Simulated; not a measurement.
# TiTe2: a two-dimensional strain map, part 3 of 3

This session takes TiTe2 and sets out to map the energy over biaxial and axial strain.

DFT PBE, scalar-relativistic, plane waves, PAW. The steps go on from the part before.

### 20 At p = 0.025, q = 0.000

Contents of input.yaml:

```yaml
crystal:
  lattice:
    - [3.8714259098, 0.0, 0.0]
    - [-1.9357129549, 3.3527531868, 0.0]
    - [0.0, 0.0, 6.498]
  atoms:
    - { symbol: Ti, position: [0.0, 0.0, 0.0] }
    - { symbol: Te, position: [0.6666666667, 0.3333333333, 0.2628] }
    - { symbol: Te, position: [0.3333333333, 0.6666666667, 0.7372] }
basis:
  ecutwfc: 420
kpoints:
  mp_grid: { grid: [12, 12, 8] }
hamiltonian:
  xc: pbe
scf:
  occupations: { method: gaussian, width: 0.15 }
output:
  forces: true
  stress: true
  eigenvalues: true
```

Run with:

```console
> dft run input.yaml --threads 1 --pin off --max-ram 2560MiB --backend cpu --events-out ev --progress --plain --runs-dir out
```

What it wrote, shortened:

```text
[...]
SCF converged after 6 iterations
Free energy (F): -16461.654100 eV
[...]
E sigma→0 (E₀):  -16461.645941 eV
Entropy (-TS):   -0.016318 eV (-5.439 meV/atom)
Fermi energy:    9.561373 eV
[...]
--- Forces (eV/Å), atoms counted from 1 ---
  atom   1  Ti     0.00000000     0.00000000     0.00000000
  atom   2  Te     0.00000000     0.00000000    -0.27804859
  atom   3  Te     0.00000000     0.00000000     0.27804859
[...]
--- Stress (GPa, compression-positive) ---
       -2.431463       0.000000      -0.000000
        0.000000      -2.431463      -0.000000
        0.000000       0.000000      -0.798921
  P = ⅓ Tr σ = -1.8873 GPa (-18.873 kbar)
--- Band table (eV; the first three rows and the last of 131) ---
[... band rows left out ...]
[...]
```

Run time: 12 s. Hardware: 1 thread of Oxide Virtual Turin-like (Zen 5), shared host; peak memory 0.55 GiB.

### 21 At p = 0.025, q = 0.050

Edit input.yaml of step 20 so:

```diff
@@ -4,3 +4,3 @@
     - [-1.9357129549, 3.3527531868, 0.0]
-    - [0.0, 0.0, 6.498]
+    - [0.0, 0.0, 6.8229]
   atoms:
@@ -21 +21,5 @@
   eigenvalues: true
+  write_density: true
+  write_potential: true
+  elf: true
+  volumetric_format: npy
```

Run with:

```console
> dft run input.yaml --threads 1 --pin off --max-ram 2560MiB --backend cpu --events-out ev --progress --plain --runs-dir out
```

What it wrote, shortened:

```text
[...]
SCF converged after 6 iterations
Free energy (F): -16461.577915 eV
[...]
E sigma→0 (E₀):  -16461.570330 eV
Entropy (-TS):   -0.015169 eV (-5.056 meV/atom)
Fermi energy:    8.850868 eV
[...]
--- Forces (eV/Å), atoms counted from 1 ---
  atom   1  Ti    -0.00000000     0.00000000     0.00000000
  atom   2  Te     0.00000000     0.00000000    -0.80329389
  atom   3  Te    -0.00000000    -0.00000000     0.80329389
[...]
--- Stress (GPa, compression-positive) ---
       -4.158447      -0.000000       0.000000
       -0.000000      -4.158447       0.000000
        0.000000       0.000000      -4.874822
  P = ⅓ Tr σ = -4.3972 GPa (-43.972 kbar)
--- Band table (eV; the first three rows and the last of 131) ---
[... band rows left out ...]
[...]
```

Wall time 15 s (1 thread of Oxide Virtual Turin-like (Zen 5), shared host); peak memory 0.54 GiB.

Density in a lattice plane of the grid's cell (edges 3.87 and 6.82 Å, at 0.000 of the third edge), which holds Ti.

Ten even steps from ' ' (0.01 e/Å³) to '@' (10.16 e/Å³):
```
##**::                  ::**
::..                      ..
                            
                            
                            
                            
                            
                            
                            
                            
                            
                            
                            
                            
                            
                            
                            
::..                      ..
##**::                  ::**
@@%%==                  ==%%
```
Columns run along the first of these edges and rows up along the second, over one cell in 14 and 20 even steps from the bottom left corner. Atoms in the plane (fractional): Ti at (0.00, 0.00).

ELF in the same plane.

Values, 12 rows by 6 columns:
```
0.59 0.37 0.29 0.50 0.29 0.37
0.05 0.21 0.64 0.62 0.64 0.21
0.13 0.37 0.63 0.55 0.63 0.37
0.07 0.24 0.62 0.63 0.62 0.24
0.02 0.08 0.36 0.50 0.36 0.08
0.01 0.02 0.07 0.11 0.07 0.02
0.02 0.08 0.36 0.50 0.36 0.08
0.07 0.24 0.62 0.63 0.62 0.24
0.13 0.37 0.63 0.55 0.63 0.37
0.05 0.21 0.64 0.62 0.64 0.21
0.59 0.37 0.29 0.50 0.29 0.37
0.00 0.58 0.09 0.26 0.09 0.58
```
Columns run along the first of these edges and rows up along the second, over one cell in 6 and 12 even steps from the bottom left corner. Atoms in the plane (fractional): Ti at (0.00, 0.00).

Both are smooth fields of the valence electrons: close to the nuclei they are not physical.

Outside the cores ELF peaks at 0.76 beside Te, off the lines to its neighbours, 1.3 Å from Te; 0.71 on the Te–Ti line, 1.3 Å from Te.

### 22 Point p = 0.050, q = -0.025

Edit input.yaml of step 21 so:

```diff
@@ -2,5 +2,5 @@
   lattice:
-    - [3.8714259098, 0.0, 0.0]
-    - [-1.9357129549, 3.3527531868, 0.0]
-    - [0.0, 0.0, 6.8229]
+    - [3.965850932, 0.0, 0.0]
+    - [-1.982925466, 3.4345276547, 0.0]
+    - [0.0, 0.0, 6.33555]
   atoms:
@@ -21,5 +21 @@
   eigenvalues: true
-  write_density: true
-  write_potential: true
-  elf: true
-  volumetric_format: npy
```

Run with:

```console
> dft run input.yaml --threads 1 --pin off --max-ram 2560MiB --backend cpu --events-out ev --progress --plain --runs-dir out
```

What it wrote, shortened:

```text
[...]
SCF converged after 7 iterations
Free energy (F): -16461.580686 eV
[...]
E sigma→0 (E₀):  -16461.572624 eV
Entropy (-TS):   -0.016124 eV (-5.375 meV/atom)
Fermi energy:    9.266512 eV
[...]
--- Forces (eV/Å), atoms counted from 1 ---
  atom   1  Ti     0.00000000     0.00000000     0.00000000
  atom   2  Te    -0.00000000     0.00000000    -0.29371965
  atom   3  Te     0.00000000    -0.00000000     0.29371965
[...]
--- Stress (GPa, compression-positive) ---
       -4.002446       0.000000      -0.000000
        0.000000      -4.002446       0.000000
       -0.000000       0.000000      -0.568465
  P = ⅓ Tr σ = -2.8578 GPa (-28.578 kbar)
--- Band table (eV; the first three rows and the last of 131) ---
[... band rows left out ...]
[...]
```

Wall time 13 s (1 thread of Oxide Virtual Turin-like (Zen 5), shared host); peak memory 0.56 GiB.

### 23 Point p = 0.050, q = 0.025

Edit input.yaml of step 22 so:

```diff
@@ -4,3 +4,3 @@
     - [-1.982925466, 3.4345276547, 0.0]
-    - [0.0, 0.0, 6.33555]
+    - [0.0, 0.0, 6.66045]
   atoms:
```

Run with:

```console
> dft run input.yaml --threads 1 --pin off --max-ram 2560MiB --backend cpu --events-out ev --progress --plain --runs-dir out
```

What it wrote, shortened:

```text
Warning: RAYON_NUM_THREADS=1 ignored (pool sized by the plan → 1); use --threads N
[...]
Pseudopotentials: kind: paw
Pseudopotential: Ti, paw, valence charge 12, recommended cutoff 420 eV (normal), Ti.paw
Pseudopotential: Te, paw, valence charge 16, recommended cutoff 420 eV (normal), Te.paw
Functional definition: PBE
[...]
Crystal: 3 atoms, lattice volume = 90.721 Å³
[...]
Fermi energy:    8.525799 eV
[...]
--- Forces (eV/Å), atoms counted from 1 ---
  atom   1  Ti     0.00000000    -0.00000000     0.00000000
  atom   2  Te    -0.00000000     0.00000000    -0.77386253
  atom   3  Te     0.00000000    -0.00000000     0.77386253
[...]
--- Stress (GPa, compression-positive) ---
       -5.567440       0.000000      -0.000000
        0.000000      -5.567440       0.000000
       -0.000000       0.000000      -4.454926
  P = ⅓ Tr σ = -5.1966 GPa (-51.966 kbar)
--- Band table (eV; the first three rows and the last of 131) ---
[... band rows left out ...]
[...]
```

It took 9.2 s on 1 thread of Oxide Virtual Turin-like (Zen 5), shared host; peak memory 0.56 GiB.

### 24 At p = -0.025, q = -0.025

Edit input.yaml of step 23 so:

```diff
@@ -2,5 +2,5 @@
   lattice:
-    - [3.965850932, 0.0, 0.0]
-    - [-1.982925466, 3.4345276547, 0.0]
-    - [0.0, 0.0, 6.66045]
+    - [3.6825758654, 0.0, 0.0]
+    - [-1.8412879327, 3.1892042508, 0.0]
+    - [0.0, 0.0, 6.33555]
   atoms:
```

Run with:

```console
> dft run input.yaml --threads 1 --pin off --max-ram 2560MiB --backend cpu --events-out ev --progress --plain --runs-dir out
```

What it wrote, shortened:

```text
Warning: RAYON_NUM_THREADS=1 ignored (pool sized by the plan → 1); use --threads N
[...]
Pseudopotentials: kind: paw
Pseudopotential: Ti, paw, valence charge 12, recommended cutoff 420 eV (normal), Ti.paw
Pseudopotential: Te, paw, valence charge 16, recommended cutoff 420 eV (normal), Te.paw
Functional definition: PBE
[...]
Crystal: 3 atoms, lattice volume = 74.408 Å³
[...]
Fermi energy:    11.487691 eV
[...]
--- Forces (eV/Å), atoms counted from 1 ---
  atom   1  Ti     0.00000000     0.00000000     0.00000000
  atom   2  Te     0.00000000    -0.00000000     0.74203168
  atom   3  Te    -0.00000000     0.00000000    -0.74203168
[...]
--- Stress (GPa, compression-positive) ---
        6.184751       0.000000       0.000000
       -0.000000       6.184751      -0.000000
        0.000000      -0.000000       7.804862
  P = ⅓ Tr σ = 6.7248 GPa (67.248 kbar)
--- Band table (eV; the first three rows and the last of 131) ---
[... band rows left out ...]
[...]
```

Run time: 12 s. Hardware: 1 thread of Oxide Virtual Turin-like (Zen 5), shared host; peak memory 0.53 GiB.

### 25 At p = -0.025, q = 0.025

Edit input.yaml of step 24 so:

```diff
@@ -4,3 +4,3 @@
     - [-1.8412879327, 3.1892042508, 0.0]
-    - [0.0, 0.0, 6.33555]
+    - [0.0, 0.0, 6.66045]
   atoms:
```

Run with:

```console
> dft run input.yaml --threads 1 --pin off --max-ram 2560MiB --backend cpu --events-out ev --progress --plain --runs-dir out
```

What it wrote, shortened:

```text
[...]
SCF converged after 6 iterations
Free energy (F): -16461.654724 eV
[...]
E sigma→0 (E₀):  -16461.647427 eV
Entropy (-TS):   -0.014595 eV (-4.865 meV/atom)
Fermi energy:    10.687505 eV
[...]
--- Forces (eV/Å), atoms counted from 1 ---
  atom   1  Ti     0.00000000     0.00000000     0.00000000
  atom   2  Te     0.00000000    -0.00000000     0.04681075
  atom   3  Te     0.00000000     0.00000000    -0.04681075
[...]
--- Stress (GPa, compression-positive) ---
        2.931904      -0.000000       0.000000
        0.000000       2.931904      -0.000000
        0.000000      -0.000000       1.608841
  P = ⅓ Tr σ = 2.4909 GPa (24.909 kbar)
--- Band table (eV; the first three rows and the last of 131) ---
[... band rows left out ...]
[...]
```

It took 9.2 s on 1 thread of Oxide Virtual Turin-like (Zen 5), shared host; peak memory 0.54 GiB.

### 26 At p = 0.025, q = -0.025

Edit input.yaml of step 25 so:

```diff
@@ -2,5 +2,5 @@
   lattice:
-    - [3.6825758654, 0.0, 0.0]
-    - [-1.8412879327, 3.1892042508, 0.0]
-    - [0.0, 0.0, 6.66045]
+    - [3.8714259098, 0.0, 0.0]
+    - [-1.9357129549, 3.3527531868, 0.0]
+    - [0.0, 0.0, 6.33555]
   atoms:
```

Run with:

```console
> dft run input.yaml --threads 1 --pin off --max-ram 2560MiB --backend cpu --events-out ev --progress --plain --runs-dir out
```

What it wrote, shortened:

```text
[...]
SCF converged after 7 iterations
Free energy (F): -16461.649403 eV
[...]
E sigma→0 (E₀):  -16461.641287 eV
Entropy (-TS):   -0.016230 eV (-5.410 meV/atom)
Fermi energy:    9.954849 eV
[...]
--- Forces (eV/Å), atoms counted from 1 ---
  atom   1  Ti    -0.00000000     0.00000000     0.00000000
  atom   2  Te     0.00000000     0.00000000    -0.00440269
  atom   3  Te    -0.00000000    -0.00000000     0.00440269
[...]
--- Stress (GPa, compression-positive) ---
       -1.312031      -0.000000       0.000000
       -0.000000      -1.312031       0.000000
        0.000000       0.000000       1.561584
  P = ⅓ Tr σ = -0.3542 GPa (-3.542 kbar)
--- Band table (eV; the first three rows and the last of 131) ---
[... band rows left out ...]
[...]
```

Run time: 14 s. Hardware: 1 thread of Oxide Virtual Turin-like (Zen 5), shared host; peak memory 0.56 GiB.

### 27 At p = 0.025, q = 0.025

Edit input.yaml of step 26 so:

```diff
@@ -4,3 +4,3 @@
     - [-1.9357129549, 3.3527531868, 0.0]
-    - [0.0, 0.0, 6.33555]
+    - [0.0, 0.0, 6.66045]
   atoms:
```

Run with:

```console
> dft run input.yaml --threads 1 --pin off --max-ram 2560MiB --backend cpu --events-out ev --progress --plain --runs-dir out
```

What it wrote, shortened:

```text
[...]
SCF converged after 6 iterations
Free energy (F): -16461.629411 eV
[...]
E sigma→0 (E₀):  -16461.621641 eV
Entropy (-TS):   -0.015539 eV (-5.180 meV/atom)
Fermi energy:    9.193857 eV
[...]
--- Forces (eV/Å), atoms counted from 1 ---
  atom   1  Ti     0.00000000     0.00000000     0.00000000
  atom   2  Te     0.00000000    -0.00000000    -0.54482312
  atom   3  Te     0.00000000    -0.00000000     0.54482312
[...]
--- Stress (GPa, compression-positive) ---
       -3.377659       0.000000       0.000000
       -0.000000      -3.377659       0.000000
       -0.000000      -0.000000      -2.922943
  P = ⅓ Tr σ = -3.2261 GPa (-32.261 kbar)
--- Band table (eV; the first three rows and the last of 131) ---
[... band rows left out ...]
[...]
```

Wall time 15 s (1 thread of Oxide Virtual Turin-like (Zen 5), shared host); peak memory 0.56 GiB.

### 28 All points together

Energy above the undisturbed cell in meV/atom; points alike by symmetry are filled in, and a dash was not computed:

| p \ q | -0.050 | -0.025 | 0.000 | 0.025 | 0.050 |
| --- | --- | --- | --- | --- | --- |
| -0.050 | 166.0 | 112.6 | 74.4 | 49.6 | 36.3 |
| -0.025 | 82.5 | 44.5 | 20.1 | 8.1 | 6.9 |
| 0.000 | 36.6 | 12.2 | 0.0 | -1.2 | 7.6 |
| 0.025 | 22.5 | 9.8 | 8.3 | 16.5 | 33.7 |
| 0.050 | 35.5 | 32.7 | 40.2 | 56.6 | 81.0 |

Pressure in GPa:

| p \ q | -0.050 | -0.025 | 0.000 | 0.025 | 0.050 |
| --- | --- | --- | --- | --- | --- |
| -0.050 | 14.7 | 11.6 | 8.9 | 6.5 | 4.4 |
| -0.025 | 9.3 | 6.7 | 4.5 | 2.5 | 0.7 |
| 0.000 | 4.9 | 2.8 | 0.9 | -0.7 | -2.1 |
| 0.025 | 1.4 | -0.4 | -1.9 | -3.2 | -4.4 |
| 0.050 | -1.4 | -2.9 | -4.1 | -5.2 | -6.1 |

### 29 Summary of results

This closing draws on all 3 parts.

| quantity | value |
| --- | --- |
| highest point | 166.0 meV/atom at (p, q) = (-0.050, -0.050) |
| lowest point away from the origin | -1.2 meV/atom at (0.000, 0.025) |

In words: Of the points run, the lowest is (0.000, 0.025), 1.2 meV/atom below the undisturbed cell, which was taken as given and not relaxed at this level. At |p| = |q| = 0.050, points where p and q have the same sign cost 123.5 meV/atom on average, those of opposite sign 35.9: stretching in the plane is cheaper with a contraction along z. The runs treat Te without spin-orbit coupling. Layers here are held mostly by dispersion, which this level lacks, so their spacing and the stiffness across them are unreliable there.
